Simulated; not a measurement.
**C₂H₅ClIn radical: one molecule under many settings**

Aim: run C₂H₅ClIn radical under a spread of inputs, and see what each costs and gives.

Computed with an electronic-structure code, Gaussian basis. Level: the settings change from run to run.

1 further run of the same task is left out (for a known fault of the program).

## 1. The relaxed structure

The geometry comes from an earlier relaxation with PBE0-D4 in a triple-zeta def2 set; it is a stationary point, not always the lowest conformer. In takes a core potential in def2 sets; no spin-orbit term is included.

SMILES `[CH2][In]([CH3])[Cl]`, 9 atoms, charge 0, spin multiplicity 2.

Atoms are counted from 1 here; the program's logs count them from 0.

Bond lengths: C1–In2 2.100 Å, C1–H5 1.086 Å, C1–H6 1.086 Å, In2–C3 2.130 Å, In2–Cl4 2.362 Å, C3–H7 1.090 Å, C3–H8 1.089 Å, C3–H9 1.091 Å. Angles: In2–C1–H5 121.0°, In2–C1–H6 124.0°, H5–C1–H6 115.0°, C1–In2–C3 137.7°, C1–In2–Cl4 110.0°, C3–In2–Cl4 112.3°, In2–C3–H7 108.7°, In2–C3–H8 111.8°, In2–C3–H9 108.7°, H7–C3–H8 109.7°, H7–C3–H9 108.4°, H8–C3–H9 109.5°.

## 2. RPBE/def2-SVPD

This run has restricted open-shell orbitals, atoms shaken by 0.08 Å, a point charge of 2.00 e beside it, D4 dispersion, high accuracy.

The input, in.yaml:

```yaml
crystal:
  periodic: [false, false, false]
  atoms:
    - {symbol: C, position_ang: [-1.870034, 0.956275, 0.218886]}
    - {symbol: In, position_ang: [0.077635, 0.278905, 0.409284]}
    - {symbol: C, position_ang: [1.295185, -1.159914, -0.683332]}
    - {symbol: Cl, position_ang: [0.937207, 0.917903, 2.595980]}
    - {symbol: H, position_ang: [-2.525594, 1.707007, 0.975926]}
    - {symbol: H, position_ang: [-2.589183, 0.866518, -0.774800]}
    - {symbol: H, position_ang: [1.483902, -1.870482, 0.055685]}
    - {symbol: H, position_ang: [0.825029, -1.384812, -1.492448]}
    - {symbol: H, position_ang: [2.257797, -0.430365, -0.988272]}
basis:
  gaussian: {orbitals: def2-SVPD, point_charges: [{charge: 2.00, position_ang: [6.699, 0.339, -0.119]}]}
magnetization: {spin_polarized: false, initial_magnetization: 1}
hamiltonian: {xc: {name: RPBE}, dispersion: d4}
accuracy: high
```

Run with:

```
$ dft run in.yaml --threads 4 --pin off --events-out ev --progress --plain --max-ram 10444MiB
```

Standard output:

```text
Functional definition: RPBE
  name "RPBE"
  cite "Hammer, Hansen & Nørskov, Phys. Rev. B 59, 7413 (1999) doi:10.1103/PhysRevB.59.7413"
  cite "Perdew, Burke & Ernzerhof, Phys. Rev. Lett. 77, 3865 (1996) doi:10.1103/PhysRevLett.77.3865"
  parameter kappa = 0.804
  parameter beta = 0.06672455060314922
  exchange = rpbe_x(kappa = kappa, mu = beta*pi^2/3)
  correlation = pbe_c(beta = beta)
2945 factors; integrals over basis functions are off by at most 3.9e-9 eV
mean field evaluation 1: about -19833.7615 eV, gradient 6.7e1 eV
mean field evaluation 2: about -19833.7599 eV, gradient 6.7e1 eV
mean field evaluation 4: about -19844.8219 eV, gradient 1.6e1 eV
mean field evaluation 8: about -19845.8431 eV, gradient 5.6e-1 eV
mean field evaluation 16: about -19845.8447 eV, gradient 1.4e-4 eV
mean field evaluation 32: about -19827.3228 eV, gradient 6.6e1 eV
mean field -19845.84473597 eV, -729.3213420501 hartree, gradient 3.9e-8 eV, S^2 0.750000; 2 other end points of the search recorded, 0 dependent functions left out
reference -19845.84474210 eV, -729.3213422756 hartree; 28, 27 occupied and 111, 112 virtual orbitals, 2945 factors
Total energy: -19846.37526145 eV, -729.3408385021 hartree
```

Wall time 9 s (4 threads of Arm Neoverse V1, shared host); peak memory 0.67 GiB.

## 3. RPA/def2-TZVPD

This run has restricted open-shell orbitals, coordinates scaled by 1.25, correlated electrons set to outside_noble_gas.

The input, in.yaml:

```yaml
crystal:
  periodic: [false, false, false]
  atoms:
    - {symbol: C, position_ang: [-2.417882, 1.308591, 0.192959]}
    - {symbol: In, position_ang: [-0.023148, 0.281957, 0.512586]}
    - {symbol: C, position_ang: [1.648763, -1.277852, -0.851505]}
    - {symbol: Cl, position_ang: [1.094484, 1.117508, 3.114366]}
    - {symbol: H, position_ang: [-2.973734, 2.095072, 1.149464]}
    - {symbol: H, position_ang: [-3.190650, 1.105794, -0.904613]}
    - {symbol: H, position_ang: [1.996303, -2.337215, -0.067570]}
    - {symbol: H, position_ang: [1.089408, -1.727147, -2.008750]}
    - {symbol: H, position_ang: [2.776456, -0.566734, -1.136937]}
basis:
  gaussian: {orbitals: def2-TZVPD}
magnetization: {spin_polarized: false, initial_magnetization: 1}
hamiltonian: {xc: {name: HF}}
correlation: {method: rpa, electrons: outside_noble_gas}
```

Launched as before.

Standard output (excerpt; [...] marks lines left out):

```text
Functional definition: HF
  name "HF"
  cite "Fock, Z. Phys. 61, 126 (1930) doi:10.1007/BF01340294"
  parent pbe
[...]
1626 factors; integrals over basis functions are off by at most 9.5e-4 eV
[...]
mean field -19785.86213294 eV, -727.1170220464 hartree, gradient 2.6e-6 eV, S^2 0.750000; 3 other end points of the search recorded, 0 dependent functions left out
unrestricted determinant -19786.58395280 eV, -727.1435484371 hartree, S^2 1.5359
16 core orbitals not correlated: weight in the atoms' cores, before any rotation towards them, 0.995 or more for the frozen orbitals, at most 0.005 for the correlated occupied ones
reference -19785.86213294 eV, -727.1170220464 hartree; 12, 11 occupied and 193, 194 virtual orbitals, 1626 factors
Total energy: -19805.36334748 eV, -727.8336784626 hartree
```

It took 18 s on 4 threads of Arm Neoverse V1, shared host; peak memory 0.7 GiB.

## 4. r2SCAN0/STO-3G

Set apart from the defaults: D3(BJ) with three-body dispersion.

The input, in.yaml:

```yaml
crystal:
  periodic: [false, false, false]
  atoms:
    - {symbol: C, position_ang: [-1.934306, 1.046873, 0.154368]}
    - {symbol: In, position_ang: [-0.018518, 0.225566, 0.410069]}
    - {symbol: C, position_ang: [1.319010, -1.022282, -0.681204]}
    - {symbol: Cl, position_ang: [0.875587, 0.894006, 2.491493]}
    - {symbol: H, position_ang: [-2.378987, 1.676058, 0.919572]}
    - {symbol: H, position_ang: [-2.552520, 0.884636, -0.723690]}
    - {symbol: H, position_ang: [1.597042, -1.869772, -0.054056]}
    - {symbol: H, position_ang: [0.871526, -1.381717, -1.607000]}
    - {symbol: H, position_ang: [2.221165, -0.453387, -0.909550]}
basis:
  gaussian: {orbitals: STO-3G}
magnetization: {spin_polarized: true, initial_magnetization: 1}
hamiltonian: {xc: {name: r2SCAN0}, dispersion: d3bjatm}
output: {forces: true}
```

Same command.

Standard output (excerpt; [...] marks lines left out):

```text
Functional definition: r2SCAN0
  name "r2SCAN0"
  cite "Bursch, Neugebauer, Ehlert & Grimme, J. Chem. Phys. 156, 134105 (2022) doi:10.1063/5.0086040"
  cite "Furness, Kaplan, Ning, Perdew & Sun, J. Phys. Chem. Lett. 11, 8208 (2020) doi:10.1021/acs.jpclett.0c02405"
  cite "Furness, Kaplan, Ning, Perdew & Sun, J. Phys. Chem. Lett. 11, 9248 (2020) doi:10.1021/acs.jpclett.0c03077"
  parent r2scan
[...]
666 factors; integrals over basis functions are off by at most 6.3e-5 eV
[...]
mean field -169217.10836388 eV, -6218.6140328968 hartree, gradient 1.4e-5 eV, S^2 0.758123; 0 other end points of the search recorded, 0 dependent functions left out
[...]
reference -169217.10836934 eV, -6218.6140330976 hartree; 42, 41 occupied and 9, 10 virtual orbitals, 666 factors
Total energy: -169217.16951282 eV, -6218.6162800791 hartree
Atom 0 at    -1.934306     1.046873     0.154368 Å, force     2.555798    -1.088380     0.363146 eV/Å
Atom 1 at    -0.018518     0.225566     0.410069 Å, force    -0.686347     0.277051    -0.146212 eV/Å
Atom 2 at     1.319010    -1.022282    -0.681204 Å, force    -1.242119     1.226847     1.115569 eV/Å
Atom 3 at     0.875587     0.894006     2.491493 Å, force    -0.387236    -0.302415    -0.923792 eV/Å
Atom 4 at    -2.378987     1.676058     0.919572 Å, force    -0.332104     0.165262    -0.003160 eV/Å
Atom 5 at    -2.552520     0.884636    -0.723690 Å, force    -0.281803     0.105748    -0.066950 eV/Å
Atom 6 at     1.597042    -1.869772    -0.054056 Å, force     0.120723    -0.072500    -0.231613 eV/Å
Atom 7 at     0.871526    -1.381717    -1.607000 Å, force     0.210706    -0.088791     0.018113 eV/Å
Atom 8 at     2.221165    -0.453387    -0.909550 Å, force     0.042383    -0.222823    -0.125101 eV/Å
Dipole moment:    -0.308694    -0.196695    -0.654038 e Å
```

It took 3 s on 4 threads of Arm Neoverse V1, shared host; peak memory 0.26 GiB.

Largest force 2.802 eV/Å, dipole 3.60 D, ⟨S²⟩ 0.758.

## 5. RPBE/def2-mTZVP

Set apart from the defaults: charge -1, multiplicity 1, unrestricted orbitals, a grid of angular degree 11, D3(BJ) dispersion, relativity set to none, high accuracy.

Edit in.yaml of step 4 so:

```diff
@@ -13,5 +13,7 @@
 basis:
-  gaussian: {orbitals: STO-3G}
-magnetization: {spin_polarized: true, initial_magnetization: 1}
-hamiltonian: {xc: {name: r2SCAN0}, dispersion: d3bjatm}
+  gaussian: {orbitals: def2-mTZVP, final_grid: {core_spheres: 5, valence_spheres: 4, degree: 11}}
+total_charge: -1
+magnetization: {spin_polarized: true, initial_magnetization: 0}
+hamiltonian: {xc: {name: RPBE}, dispersion: d3bj, pseudopotentials: {relativity: none}}
+accuracy: high
 output: {forces: true}
```

Launched as before.

Standard output (excerpt; [...] marks lines left out):

```text
Functional definition: RPBE
  name "RPBE"
  cite "Hammer, Hansen & Nørskov, Phys. Rev. B 59, 7413 (1999) doi:10.1103/PhysRevB.59.7413"
  cite "Perdew, Burke & Ernzerhof, Phys. Rev. Lett. 77, 3865 (1996) doi:10.1103/PhysRevLett.77.3865"
[...]
2319 factors; integrals over basis functions are off by at most 8.4e-9 eV
[...]
mean field -19854.60462440 eV, -729.6432620125 hartree, gradient 4.0e-8 eV, S^2 0.000000; 1 other end points of the search recorded, 0 dependent functions left out
[...]
reference -19854.60462941 eV, -729.6432621966 hartree; 28, 28 occupied and 83, 83 virtual orbitals, 2319 factors
Total energy: -19855.87709855 eV, -729.6900245749 hartree
Atom 0 at    -1.934306     1.046873     0.154368 Å, force     1.165870    -0.527684     0.117705 eV/Å
Atom 1 at    -0.018518     0.225566     0.410069 Å, force    -2.382419     0.568412    -1.161803 eV/Å
Atom 2 at     1.319010    -1.022282    -0.681204 Å, force     0.179462     0.157018     0.237962 eV/Å
Atom 3 at     0.875587     0.894006     2.491493 Å, force     0.753882     0.308017     1.277369 eV/Å
Atom 4 at    -2.378987     1.676058     0.919572 Å, force    -0.014568     0.159243     0.285935 eV/Å
Atom 5 at    -2.552520     0.884636    -0.723690 Å, force    -0.109892    -0.133261    -0.341495 eV/Å
Atom 6 at     1.597042    -1.869772    -0.054056 Å, force     0.139629    -0.410091     0.055092 eV/Å
Atom 7 at     0.871526    -1.381717    -1.607000 Å, force    -0.101288    -0.178039    -0.284935 eV/Å
Atom 8 at     2.221165    -0.453387    -0.909550 Å, force     0.369324     0.056386    -0.185830 eV/Å
Dipole moment:     0.585624    -0.475106    -0.344129 e Å
```

Wall time 3.2 s (4 threads of Arm Neoverse V1, shared host); peak memory 0.29 GiB.

Largest force 2.711 eV/Å, ⟨S²⟩ 0.000.

(Part 1 of 2 ends here.)
